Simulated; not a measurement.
# Zr3Si2: from the listed structure to its properties

This session takes Zr3Si2 and sets out to find the equilibrium cell, see whether it has a gap, which orbitals make up the states near it and how charge is shared and compare with the cell as listed.

Method: DFT r2SCAN, scalar-relativistic, plane waves, PAW.

**1. The structure to begin with**

The structure is tetragonal, space group P4/mbm (No. 127). The conventional cell has a = 7.103 Å, b = 7.103 Å, c = 3.714 Å, α = 90.00°, β = 90.00°, γ = 90.00°. Zr (site symmetry m2m) is surrounded by 6 Si at 2.77 to 2.83 Å. Zr (site symmetry 4/m) is surrounded by 4 Si at 2.82 Å and 8 Zr at 3.21 Å. Si (site symmetry m2m) has 1 Si at 2.45 Å and 8 Zr at 2.77 to 2.83 Å as nearest neighbours.

Structure file:

```cif
data_structure
_symmetry_space_group_name_H-M 'P4/mbm'
_symmetry_Int_Tables_number 127
_cell_length_a 7.1028
_cell_length_b 7.1028
_cell_length_c 3.7137
_cell_angle_alpha 90.000
_cell_angle_beta 90.000
_cell_angle_gamma 90.000
_cell_volume 187.36
loop_
_atom_site_label
_atom_site_type_symbol
_atom_site_symmetry_multiplicity
_atom_site_Wyckoff_symbol
_atom_site_fract_x
_atom_site_fract_y
_atom_site_fract_z
_atom_site_occupancy
Zr1 Zr 4 h 0.17407 0.67407 0.50000 1
Zr2 Zr 2 a 0.00000 0.00000 0.00000 1
Si1 Si 4 g 0.62185 0.12185 0.00000 1
```

The structure comes from the Materials Project (structure only).

**2. Probe: one point at the start**

input.yaml

```yaml
crystal:
  lattice:
    - [7.10277134, 0.0, 0.0]
    - [0.0, 7.10277134, 0.0]
    - [0.0, 0.0, 3.71373656]
  atoms:
    - { symbol: Zr, position: [0.17407467, 0.67407467, 0.5] }
    - { symbol: Zr, position: [0.82592533, 0.32592533, 0.5] }
    - { symbol: Zr, position: [0.32592533, 0.17407467, 0.5] }
    - { symbol: Zr, position: [0.67407467, 0.82592533, 0.5] }
    - { symbol: Zr, position: [0.0, 0.0, 0.0] }
    - { symbol: Zr, position: [0.5, 0.5, 0.0] }
    - { symbol: Si, position: [0.62185435, 0.12185435, 0.0] }
    - { symbol: Si, position: [0.37814565, 0.87814565, 0.0] }
    - { symbol: Si, position: [0.87814565, 0.62185435, 0.0] }
    - { symbol: Si, position: [0.12185435, 0.37814565, 0.0] }
basis:
  ecutwfc: 500
kpoints:
  mp_grid: { grid: [4, 4, 6] }
hamiltonian:
  xc: r2scan
scf:
  occupations: { method: gaussian, width: 0.1 }
output:
  forces: true
  stress: true
  eigenvalues: true
```

Run with:

```sh
$ dft run input.yaml --threads 2 --pin off --max-ram 5120MiB --backend cpu --events-out ev --progress --plain --runs-dir out
```

What it wrote, cut to the lines that bear on the results:

```text
Warning: RAYON_NUM_THREADS=2 ignored (pool sized by the plan → 2); use --threads N
[...]
Pseudopotentials: kind: paw
Pseudopotential: Zr, paw, valence charge 12, recommended cutoff 500 eV (meta_gga), Zr.paw
Pseudopotential: Si, paw, valence charge 4, recommended cutoff 500 eV (meta_gga), Si.paw
Functional definition: r2SCAN
[...]
Crystal: 10 atoms, lattice volume = 187.356 Å³
Basis set: ecut = 500 eV, 4777 PW (Γ), exchange–correlation on 216×216×120 points (64 copies of the dense FFT grid, shifted against one another)
Bands: 54, of which v1, the nominal top of the filled ones, is band 44 counted from 1 (43 counted from 0)
Symmetry: 16 space group operations
[...]
Entropy (-TS):   -0.051801 eV (-5.180 meV/atom)
Fermi energy:    13.302282 eV
[...]
--- Forces (eV/Å), atoms counted from 1 ---
  atom   1  Zr    -0.00737704    -0.00737704     0.00000000
  atom   2  Zr     0.00737704     0.00737704     0.00000000
  atom   3  Zr     0.00737704    -0.00737704     0.00000000
  atom   4  Zr    -0.00737704     0.00737704     0.00000000
  atom   5  Zr     0.00000000     0.00000000     0.00000000
  atom   6  Zr     0.00000000    -0.00000000     0.00000000
  atom   7  Si    -0.01135793    -0.01135793     0.00000000
  atom   8  Si     0.01135793     0.01135793     0.00000000
[...]
--- Stress (GPa, compression-positive) ---
       -0.147807       0.000000       0.000000
        0.000000      -0.147807       0.000000
        0.000000       0.000000      -0.045054
  P = ⅓ Tr σ = -0.1136 GPa (-1.136 kbar)
--- Band table (eV; the first three rows and the last of 24) ---
[...]
```

It took 11 s on 2 threads of Intel Xeon Platinum 8488C (Sapphire Rapids), shared host; peak memory 1 GiB.

From the probe: pressure -0.1 GPa, largest force 0.02 eV/Å, gap on this mesh none (metal). The gap decides the next run's mesh: 6×6×10 points.

(Part 1 of 3 ends here.)
